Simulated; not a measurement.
# YbGe2Ru2 (I4/mmm): equation of state with a fit

Where is the equilibrium volume of YbGe2Ru2 (I4/mmm), and how stiff is it? Aim: an equation of state with a fit, for YbGe2Ru2 (I4/mmm), run from a script.

The COD entry's cell or inner coordinates are ideal or old and differ from later refinements, so a difference from it is no clean test against experiment.

Program: an electronic-structure code, driven from Python. Level of theory: DFT PBEsol, plane waves, PAW. These are calculated values, not measurements.

## (1) The structure

Symmetry: I4/mmm, No. 139, tetragonal system. Conventional cell: a = 4.203 Å, b = 4.203 Å, c = 9.763 Å, α = 90.00°, β = 90.00°, γ = 90.00°. Around Yb (site symmetry 4/mmm) lie 10 Ge at 3.21 to 3.66 Å and 8 Ru at 3.22 Å. Ge (site symmetry 4mm) has 4 Ru at 2.43 Å and 1 Ge at 2.44 Å in its first shell of neighbours. Ru (site symmetry -4m2) has 4 Ge at 2.43 Å in its first shell of neighbours.

The script holds or builds the structure itself.

## (2) The code

ybge2ru2_eos.py

```python
"""Equation of state of YbGe2Ru2."""

import warnings

import dft
import numpy as np

VECTORS = np.array([
    [-2.1015, 2.1015, 4.8815],
    [2.1015, -2.1015, 4.8815],
    [2.1015, 2.1015, -4.8815],
])
SITES = [
    ("Yb", [0.0, 0.0, 0.0]),
    ("Ge", [0.375, 0.375, 0.0]),
    ("Ge", [0.625, 0.625, 0.0]),
    ("Ru", [0.75, 0.25, 0.5]),
    ("Ru", [0.25, 0.75, 0.5]),
]


def make_crystal(cell):
    crystal = dft.Crystal(lattice=dft.Lattice.of(cell))
    for symbol, position in SITES:
        crystal = crystal.atom(symbol, position)
    return crystal

warnings.simplefilter("ignore", dft.DeckWarning)

# scale the volume, keep shape and fractions
volumes, energies = [], []
for scale in np.linspace(0.88, 1.12, 7):
    cell = VECTORS * scale ** (1 / 3)
    base = (
        make_crystal(cell).calculation()
        .functional("PBEsol")
        .occupations(dft.OccupationsMethod.FERMI_DIRAC)
        .basis(500)
        .kpoints(9, 9, 9)
    )
    data = base.run(threads=1).report
    volumes.append(abs(np.linalg.det(cell)) / len(SITES))
    energies.append(data["free_energy_ev"] / len(SITES))
    print(f"V = {volumes[-1]:8.4f} A^3/atom  F = {energies[-1]:.5f} eV/atom")

# third-order Birch-Murnaghan: a cubic in V^(-2/3)
x = np.array(volumes) ** (-2 / 3)
poly = np.polynomial.Polynomial.fit(x, energies, 3).convert()
roots = poly.deriv().roots()
x0 = min((r.real for r in roots if abs(r.imag) < 1e-9 and poly.deriv(2)(r.real) > 0), key=lambda r: abs(r - x.mean()))
v0 = x0 ** -1.5
b0 = 4 / 9 * poly.deriv(2)(x0) * v0 ** (-7 / 3) * 160.21766
b1 = 4 + 2 / 3 * x0 * poly.deriv(3)(x0) / poly.deriv(2)(x0)
print(f"V0 = {v0:.4f} A^3/atom, B0 = {b0:.1f} GPa, dB/dP = {b1:.2f}")
```

## (3) What the engine is handed

The package turns the script's settings into the engine's input (first run):

```yaml
crystal:
  lattice:
    - [-2.013833765923488, 2.013833765923488, 4.677863206450396]
    - [2.013833765923488, -2.013833765923488, 4.677863206450396]
    - [2.013833765923488, 2.013833765923488, -4.677863206450396]
  atoms:
    - { symbol: Yb, position: [0.0, 0.0, 0.0] }
    - { symbol: Ge, position: [0.375, 0.375, 0.0] }
    - { symbol: Ge, position: [0.625, 0.625, 0.0] }
    - { symbol: Ru, position: [0.75, 0.25, 0.5] }
    - { symbol: Ru, position: [0.25, 0.75, 0.5] }
basis:
  ecutwfc: 500.0
kpoints:
  mp_grid:
    grid: [9, 9, 9]
hamiltonian:
  xc: pbesol
scf:
  occupations:
    method: fermi_dirac
```

## (4) Launch

Command:

```console
$ python ybge2ru2_eos.py
```

Standard output:

```text
V =  15.1770 A^3/atom  F = -6763.72180 eV/atom
V =  15.8668 A^3/atom  F = -6763.80999 eV/atom
V =  16.5567 A^3/atom  F = -6763.85640 eV/atom
V =  17.2465 A^3/atom  F = -6763.86950 eV/atom
V =  17.9364 A^3/atom  F = -6763.85601 eV/atom
V =  18.6263 A^3/atom  F = -6763.82136 eV/atom
V =  19.3161 A^3/atom  F = -6763.76991 eV/atom
V0 = 17.2157 A^3/atom, B0 = 154.7 GPa, dB/dP = 4.64
```

It took 2.9 min on 1 thread of Arm Neoverse V1, shared host; peak memory 0.7 GiB.

## (5) Inputs of later runs

The engine's inputs for some of the other runs:

Run 4, against run 1:

```diff
@@ -3,3 +3,3 @@
-    - [-2.013833765923488, 2.013833765923488, 4.677863206450396]
-    - [2.013833765923488, -2.013833765923488, 4.677863206450396]
-    - [2.013833765923488, 2.013833765923488, -4.677863206450396]
+    - [-2.1015, 2.1015, 4.8815]
+    - [2.1015, -2.1015, 4.8815]
+    - [2.1015, 2.1015, -4.8815]
```

Run 5, against run 1:

```diff
@@ -3,3 +3,3 @@
-    - [-2.013833765923488, 2.013833765923488, 4.677863206450396]
-    - [2.013833765923488, -2.013833765923488, 4.677863206450396]
-    - [2.013833765923488, 2.013833765923488, -4.677863206450396]
+    - [-2.1291544871281025, 2.1291544871281025, 4.945737629748195]
+    - [2.1291544871281025, -2.1291544871281025, 4.945737629748195]
+    - [2.1291544871281025, 2.1291544871281025, -4.945737629748195]
```

Run 6, against run 1:

```diff
@@ -3,3 +3,3 @@
-    - [-2.013833765923488, 2.013833765923488, 4.677863206450396]
-    - [2.013833765923488, -2.013833765923488, 4.677863206450396]
-    - [2.013833765923488, 2.013833765923488, -4.677863206450396]
+    - [-2.156108671164647, 2.156108671164647, 5.008348550221378]
+    - [2.156108671164647, -2.156108671164647, 5.008348550221378]
+    - [2.156108671164647, 2.156108671164647, -5.008348550221378]
```

## (6) The engine's runs

The 7 runs, in the order started:

| run | volume (Å³/atom) | energy from run 4 (meV/atom) | SCF cycles | CPU time (s) |
| --- | --- | --- | --- | --- |
| 1 | 15.177 | 147.69 | 9 | 27 |
| 2 | 15.867 | 59.50 | 9 | 22 |
| 3 | 16.557 | 13.09 | 9 | 24 |
| 4 | 17.247 | 0.00 | 9 | 22 |
| 5 | 17.936 | 13.48 | 9 | 24 |
| 6 | 18.626 | 48.13 | 9 | 25 |
| 7 | 19.316 | 99.59 | 10 | 29 |

Energies are free energies F = E - TS of the smeared occupations. 

## (7) What came out

| quantity | value |
| --- | --- |
| runs compared | 7 |
| range of energy | 147.69 meV/atom |
| lowest point, volume (Å³/atom) | 17.247 |
| equilibrium volume (fit) | 17.22 Å³/atom |
| bulk modulus (fit) | 155 GPa |

**Reading.** A third-order Birch-Murnaghan fit through the 7 points has its minimum at 17.22 Å³ an atom, 0.2 % below the typed cell, with a bulk modulus of 155 GPa and dB/dP = 4.6. From that minimum the energy rises by 147.7 meV an atom on the compressed side and 99.6 meV on the expanded side. Semilocal functionals put the nearly full 4f shell of Yb too close to the Fermi level. Shape and fractional positions are held along the curve, so the bulk modulus is an upper value where they are free to relax. Of the deposited cell: the entry's cell lengths or inner coordinates differ somewhat from later room-temperature determinations.
